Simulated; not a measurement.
# BFH₅NOSi: a spread of methods and bases

Aim: run BFH₅NOSi under a spread of inputs, and see what each costs and gives.

Program: an electronic-structure code, Gaussian basis. Level of theory: the settings change from run to run. These are calculated values, not measurements.

## (1) The geometry

The geometry comes from an earlier relaxation with PBE0-D4 in a triple-zeta def2 set; it is a stationary point, not always the lowest conformer.

SMILES `NB(F)O[SiH3]`, 10 atoms, charge 0, spin multiplicity 1.

Atoms are counted from 1 here; the program's logs count them from 0.

Bond lengths: N1–B2 1.402 Å, N1–H6 1.003 Å, N1–H7 1.004 Å, B2–F3 1.338 Å, B2–O4 1.361 Å, O4–Si5 1.638 Å, Si5–H8 1.482 Å, Si5–H9 1.491 Å, Si5–H10 1.482 Å. Angles: B2–N1–H6 123.6°, B2–N1–H7 121.7°, H6–N1–H7 114.8°, N1–B2–F3 118.6°, N1–B2–O4 124.4°, F3–B2–O4 117.1°, B2–O4–Si5 137.7°, O4–Si5–H8 109.1°, O4–Si5–H9 110.5°, O4–Si5–H10 109.0°, H8–Si5–H9 109.1°, H8–Si5–H10 110.0°, H9–Si5–H10 109.1°.

Geometry (Å):

```
atom     x (Å)     y (Å)     z (Å)
  N1  -1.02292   0.82260   1.11853
  B2  -0.48117   1.14142  -0.13431
  F3  -0.76892   2.33244  -0.67113
  O4   0.32749   0.31598  -0.85427
 Si5   0.97718  -1.17959  -0.69978
  H6  -0.85679  -0.04761   1.58939
  H7  -1.61571   1.46267   1.61493
  H8   0.50681  -2.02959  -1.81934
  H9   0.56203  -1.79864   0.59105
 H10   2.45509  -1.07077  -0.73229
```

## (2) r2SCANh/cc-pVTZ-DK

Set apart from the defaults: unrestricted orbitals, atoms shaken by 0.03 Å, a grid of angular degree 23, high accuracy.

File in.yaml:

```yaml
crystal:
  periodic: [false, false, false]
  atoms:
    - {symbol: N, position_ang: [-1.082523, 0.797446, 1.045464]}
    - {symbol: B, position_ang: [-0.455021, 1.145783, -0.135295]}
    - {symbol: F, position_ang: [-0.752188, 2.336009, -0.652599]}
    - {symbol: O, position_ang: [0.336676, 0.339377, -0.851265]}
    - {symbol: Si, position_ang: [0.961029, -1.207484, -0.687170]}
    - {symbol: H, position_ang: [-0.859597, -0.033792, 1.593602]}
    - {symbol: H, position_ang: [-1.604902, 1.460635, 1.620804]}
    - {symbol: H, position_ang: [0.508113, -2.021500, -1.895305]}
    - {symbol: H, position_ang: [0.580063, -1.803410, 0.550697]}
    - {symbol: H, position_ang: [2.481404, -1.071904, -0.744462]}
basis:
  gaussian: {orbitals: cc-pVTZ-DK, final_grid: {core_spheres: 8, valence_spheres: 7, degree: 23}}
magnetization: {spin_polarized: true, initial_magnetization: 0}
hamiltonian: {xc: {name: r2SCANh}}
accuracy: high
output: {forces: true}
```

On the command line:

```
$ dft run in.yaml --threads 4 --pin off --events-out ev --progress --plain --max-ram 10444MiB
```

The program printed, cut to the lines that bear on the results:

```text
Functional definition: r2SCANh
  name "r2SCANh"
  cite "Bursch, Neugebauer, Ehlert & Grimme, J. Chem. Phys. 156, 134105 (2022) doi:10.1063/5.0086040"
  cite "Furness, Kaplan, Ning, Perdew & Sun, J. Phys. Chem. Lett. 11, 8208 (2020) doi:10.1021/acs.jpclett.0c02405"
  cite "Furness, Kaplan, Ning, Perdew & Sun, J. Phys. Chem. Lett. 11, 9248 (2020) doi:10.1021/acs.jpclett.0c03077"
  parent r2scan
[...]
3992 factors; integrals over basis functions are off by at most 1.0e-8 eV
[...]
mean field -14914.23295433 eV, -548.0879518415 hartree, gradient 9.3e-8 eV, S^2 0.000000; 0 other end points of the search recorded, 0 dependent functions left out
[...]
reference -14914.23295782 eV, -548.0879519696 hartree; 24, 24 occupied and 200, 200 virtual orbitals, 3992 factors
Total energy: -14914.23295782 eV, -548.0879519696 hartree
Relativity: scalar
Atom 0 at    -1.082523     0.797446     1.045464 Å, force    -0.613626    -0.500999     2.376872 eV/Å
Atom 1 at    -0.455021     1.145783    -0.135295 Å, force    -0.529750     0.449544    -0.365303 eV/Å
Atom 2 at    -0.752188     2.336009    -0.652599 Å, force     0.097908     0.419494    -0.181574 eV/Å
Atom 3 at     0.336676     0.339377    -0.851265 Å, force     0.968967    -1.384837    -0.341449 eV/Å
Atom 4 at     0.961029    -1.207484    -0.687170 Å, force     0.806250     1.184992    -1.969124 eV/Å
Atom 5 at    -0.859597    -0.033792     1.593602 Å, force    -0.088095     0.521624    -0.612857 eV/Å
Atom 6 at    -1.604902     1.460635     1.620804 Å, force     0.384605    -0.350439    -0.706418 eV/Å
Atom 7 at     0.508113    -2.021500    -1.895305 Å, force     0.138716     0.325808     0.705425 eV/Å
Atom 8 at     0.580063    -1.803410     0.550697 Å, force    -0.410678    -0.524572     1.006815 eV/Å
Atom 9 at     2.481404    -1.071904    -0.744462 Å, force    -0.754296    -0.140615     0.087613 eV/Å
Dipole moment:    -0.031200    -0.377048     0.491226 e Å
```

Wall time 12 s (4 threads of Arm Neoverse V2, shared host); peak memory 1.6 GiB.

Largest force 2.505 eV/Å, dipole 2.98 D, ⟨S²⟩ 0.000.

## (3) revPBE/6-31G

Set apart from the defaults: D3(BJ) with three-body dispersion.

File in.yaml:

```yaml
crystal:
  periodic: [false, false, false]
  atoms:
    - {symbol: N, position_ang: [-1.022917, 0.822602, 1.118534]}
    - {symbol: B, position_ang: [-0.481172, 1.141424, -0.134307]}
    - {symbol: F, position_ang: [-0.768919, 2.332439, -0.671128]}
    - {symbol: O, position_ang: [0.327486, 0.315975, -0.854265]}
    - {symbol: Si, position_ang: [0.977180, -1.179594, -0.699780]}
    - {symbol: H, position_ang: [-0.856785, -0.047615, 1.589393]}
    - {symbol: H, position_ang: [-1.615706, 1.462670, 1.614932]}
    - {symbol: H, position_ang: [0.506812, -2.029593, -1.819338]}
    - {symbol: H, position_ang: [0.562026, -1.798640, 0.591046]}
    - {symbol: H, position_ang: [2.455093, -1.070768, -0.732288]}
basis:
  gaussian: {orbitals: 6-31G}
hamiltonian: {xc: {name: revPBE}, dispersion: d3bjatm}
output: {forces: true}
```

The command is unchanged.

The program printed, cut to the lines that bear on the results:

```text
Functional definition: revPBE
  name "revPBE"
  cite "Zhang & Yang, Phys. Rev. Lett. 80, 890 (1998) doi:10.1103/PhysRevLett.80.890"
  cite "Perdew, Burke & Ernzerhof, Phys. Rev. Lett. 77, 3865 (1996) doi:10.1103/PhysRevLett.77.3865"
[...]
708 factors; integrals over basis functions are off by at most 2.0e-4 eV
[...]
mean field -14886.44084797 eV, -547.0666107708 hartree, gradient 4.7e-5 eV, S^2 0.000000; 0 other end points of the search recorded, 0 dependent functions left out
[...]
reference -14886.44089004 eV, -547.0666123170 hartree; 24, 24 occupied and 35, 35 virtual orbitals, 708 factors
Total energy: -14886.88777768 eV, -547.0830351348 hartree
Atom 0 at    -1.022917     0.822602     1.118534 Å, force    -0.084926    -0.182843     0.312474 eV/Å
Atom 1 at    -0.481172     1.141424    -0.134307 Å, force     0.073680    -0.814045     0.588158 eV/Å
Atom 2 at    -0.768919     2.332439    -0.671128 Å, force    -0.548906     2.171059    -0.934383 eV/Å
Atom 3 at     0.327486     0.315975    -0.854265 Å, force    -0.608334     1.943214    -0.623650 eV/Å
Atom 4 at     0.977180    -1.179594    -0.699780 Å, force     1.140841    -2.321870     0.005720 eV/Å
Atom 5 at    -0.856785    -0.047615     1.589393 Å, force     0.080091    -0.475271     0.276965 eV/Å
Atom 6 at    -1.615706     1.462670     1.614932 Å, force    -0.310707     0.358893     0.240084 eV/Å
Atom 7 at     0.506812    -2.029593    -1.819338 Å, force    -0.146070    -0.359574    -0.372014 eV/Å
Atom 8 at     0.562026    -1.798640     0.591046 Å, force    -0.132929    -0.296134     0.498229 eV/Å
Atom 9 at     2.455093    -1.070768    -0.732288 Å, force     0.537261    -0.023429     0.008418 eV/Å
Dipole moment:    -0.059312    -0.463581     0.514961 e Å
```

It took 0.6 s on 4 threads of Arm Neoverse V2, shared host.

Largest force 2.587 eV/Å, dipole 3.34 D.

## (4) revPBE0/6-31G*

This run has charge -1, multiplicity 2, restricted open-shell orbitals, coordinates scaled by 1.12, high accuracy.

File in.yaml:

```yaml
crystal:
  periodic: [false, false, false]
  atoms:
    - {symbol: N, position_ang: [-1.145667, 0.921314, 1.252758]}
    - {symbol: B, position_ang: [-0.538912, 1.278395, -0.150424]}
    - {symbol: F, position_ang: [-0.861189, 2.612332, -0.751663]}
    - {symbol: O, position_ang: [0.366785, 0.353892, -0.956777]}
    - {symbol: Si, position_ang: [1.094442, -1.321145, -0.783754]}
    - {symbol: H, position_ang: [-0.959599, -0.053329, 1.780121]}
    - {symbol: H, position_ang: [-1.809591, 1.638190, 1.808724]}
    - {symbol: H, position_ang: [0.567629, -2.273144, -2.037659]}
    - {symbol: H, position_ang: [0.629470, -2.014476, 0.661972]}
    - {symbol: H, position_ang: [2.749704, -1.199260, -0.820162]}
basis:
  gaussian: {orbitals: "6-31G*"}
total_charge: -1
magnetization: {spin_polarized: false, initial_magnetization: 1}
hamiltonian: {xc: {name: revPBE0}}
accuracy: high
output: {forces: true}
```

Launched as before.

The program printed, cut to the lines that bear on the results:

```text
Functional definition: revPBE0
  name "revPBE0"
  cite "Zhang & Yang, Phys. Rev. Lett. 80, 890 (1998) doi:10.1103/PhysRevLett.80.890"
  cite "Adamo & Barone, J. Chem. Phys. 110, 6158 (1999) doi:10.1063/1.478522"
  cite "Perdew, Burke & Ernzerhof, Phys. Rev. Lett. 77, 3865 (1996) doi:10.1103/PhysRevLett.77.3865"
[...]
1963 factors; integrals over basis functions are off by at most 9.4e-9 eV
[...]
mean field -14884.30413507 eV, -546.9880880200 hartree, gradient 4.8e-8 eV, S^2 0.750000; 2 other end points of the search recorded, 0 dependent functions left out
[...]
reference -14884.30413856 eV, -546.9880881483 hartree; 25, 24 occupied and 64, 65 virtual orbitals, 1963 factors
Total energy: -14884.30413856 eV, -546.9880881483 hartree
Atom 0 at    -1.145667     0.921314     1.252758 Å, force    -0.145679     0.555112    -0.231672 eV/Å
Atom 1 at    -0.538912     1.278395    -0.150424 Å, force     0.942627    -1.391677    -0.458538 eV/Å
Atom 2 at    -0.861189     2.612332    -0.751663 Å, force     0.570039    -3.205724     1.810734 eV/Å
Atom 3 at     0.366785     0.353892    -0.956777 Å, force    -2.619207     2.650901     2.351970 eV/Å
Atom 4 at     1.094442    -1.321145    -0.783754 Å, force     0.361349    -0.978618     0.216820 eV/Å
Atom 5 at    -0.959599    -0.053329     1.780121 Å, force    -0.434168     3.083862    -1.946356 eV/Å
Atom 6 at    -1.809591     1.638190     1.808724 Å, force     1.993410    -2.175990    -1.649001 eV/Å
Atom 7 at     0.567629    -2.273144    -2.037659 Å, force     0.754358     1.055694     1.612702 eV/Å
Atom 8 at     0.629470    -2.014476     0.661972 Å, force     0.621439     0.727276    -1.757363 eV/Å
Atom 9 at     2.749704    -1.199260    -0.820162 Å, force    -2.044167    -0.320836     0.050702 eV/Å
Dipole moment:    -0.671008     0.665328     0.615102 e Å
```

Run time: 4.5 s. Hardware: 4 threads of Arm Neoverse V2, shared host; peak memory 0.49 GiB.

Largest force 4.407 eV/Å.

## (5) wB97X-V/6-31++G**

Set apart from the defaults: multiplicity 3, atoms shaken by 0.03 Å.

File in.yaml:

```yaml
crystal:
  periodic: [false, false, false]
  atoms:
    - {symbol: N, position_ang: [-1.001483, 0.803395, 1.120867]}
    - {symbol: B, position_ang: [-0.459431, 1.185260, -0.165201]}
    - {symbol: F, position_ang: [-0.789196, 2.374012, -0.709134]}
    - {symbol: O, position_ang: [0.286775, 0.366305, -0.886924]}
    - {symbol: Si, position_ang: [0.964163, -1.238486, -0.681484]}
    - {symbol: H, position_ang: [-0.849389, -0.015051, 1.557699]}
    - {symbol: H, position_ang: [-1.658342, 1.456919, 1.571660]}
    - {symbol: H, position_ang: [0.480867, -1.949600, -1.845459]}
    - {symbol: H, position_ang: [0.528679, -1.837912, 0.644447]}
    - {symbol: H, position_ang: [2.452723, -1.057507, -0.747266]}
basis:
  gaussian: {orbitals: "6-31++G**"}
magnetization: {spin_polarized: true, initial_magnetization: 2}
hamiltonian: {xc: {name: wB97X-V}}
output: {forces: true}
```

Launched as before.

The program printed, cut to the lines that bear on the results:

```text
Functional definition: wB97X-V
  name "wB97X-V"
  cite "Mardirossian & Head-Gordon, Phys. Chem. Chem. Phys. 16, 9904 (2014) doi:10.1039/C3CP54374A"
  cite "Becke, J. Chem. Phys. 107, 8554 (1997) doi:10.1063/1.475007"
  cite "Vydrov & Van Voorhis, J. Chem. Phys. 133, 244103 (2010) doi:10.1063/1.3521275"
[...]
      + integral(e_c_pw_opposite_spin*poly(b97_u_opposite, cos0, cos1)) + vv10(b, c)
1126 factors; integrals over basis functions are off by at most 1.7e-3 eV
319 factors; integrals over basis functions are off by at most 2.4e-5 eV
[...]
mean field -14883.96304046 eV, -546.9755530245 hartree, gradient 4.6e-5 eV, S^2 2.004653; 4 other end points of the search recorded, 0 dependent functions left out
[...]
reference -14883.96304161 eV, -546.9755530665 hartree; 25, 23 occupied and 104, 106 virtual orbitals, 1126 factors
Total energy: -14883.96304161 eV, -546.9755530665 hartree
Atom 0 at    -1.001483     0.803395     1.120867 Å, force    -1.275233     4.376614    -1.535976 eV/Å
Atom 1 at    -0.459431     1.185260    -0.165201 Å, force     1.030670     1.132787    -2.974332 eV/Å
Atom 2 at    -0.789196     2.374012    -0.709134 Å, force    -0.151161    -0.464529     0.865309 eV/Å
Atom 3 at     0.286775     0.366305    -0.886924 Å, force     0.567108    -1.373889     0.367158 eV/Å
Atom 4 at     0.964163    -1.238486    -0.681484 Å, force     0.379534     0.711256     0.570463 eV/Å
Atom 5 at    -0.849389    -0.015051     1.557699 Å, force     0.874626    -4.871703     2.755304 eV/Å
Atom 6 at    -1.658342     1.456919     1.571660 Å, force    -0.832968     0.511911     0.893851 eV/Å
Atom 7 at     0.480867    -1.949600    -1.845459 Å, force    -0.303378    -0.368822    -0.400784 eV/Å
Atom 8 at     0.528679    -1.837912     0.644447 Å, force     0.146034     0.303302    -0.646299 eV/Å
Atom 9 at     2.452723    -1.057507    -0.747266 Å, force    -0.435233     0.043073     0.105306 eV/Å
Dipole moment:     0.442372    -0.458974    -0.400814 e Å
```

Run time: 13 s. Hardware: 4 threads of Arm Neoverse V2, shared host; peak memory 0.56 GiB.

Largest force 5.665 eV/Å, dipole 3.62 D, ⟨S²⟩ 2.005.

(Part 1 of 2 ends here.)
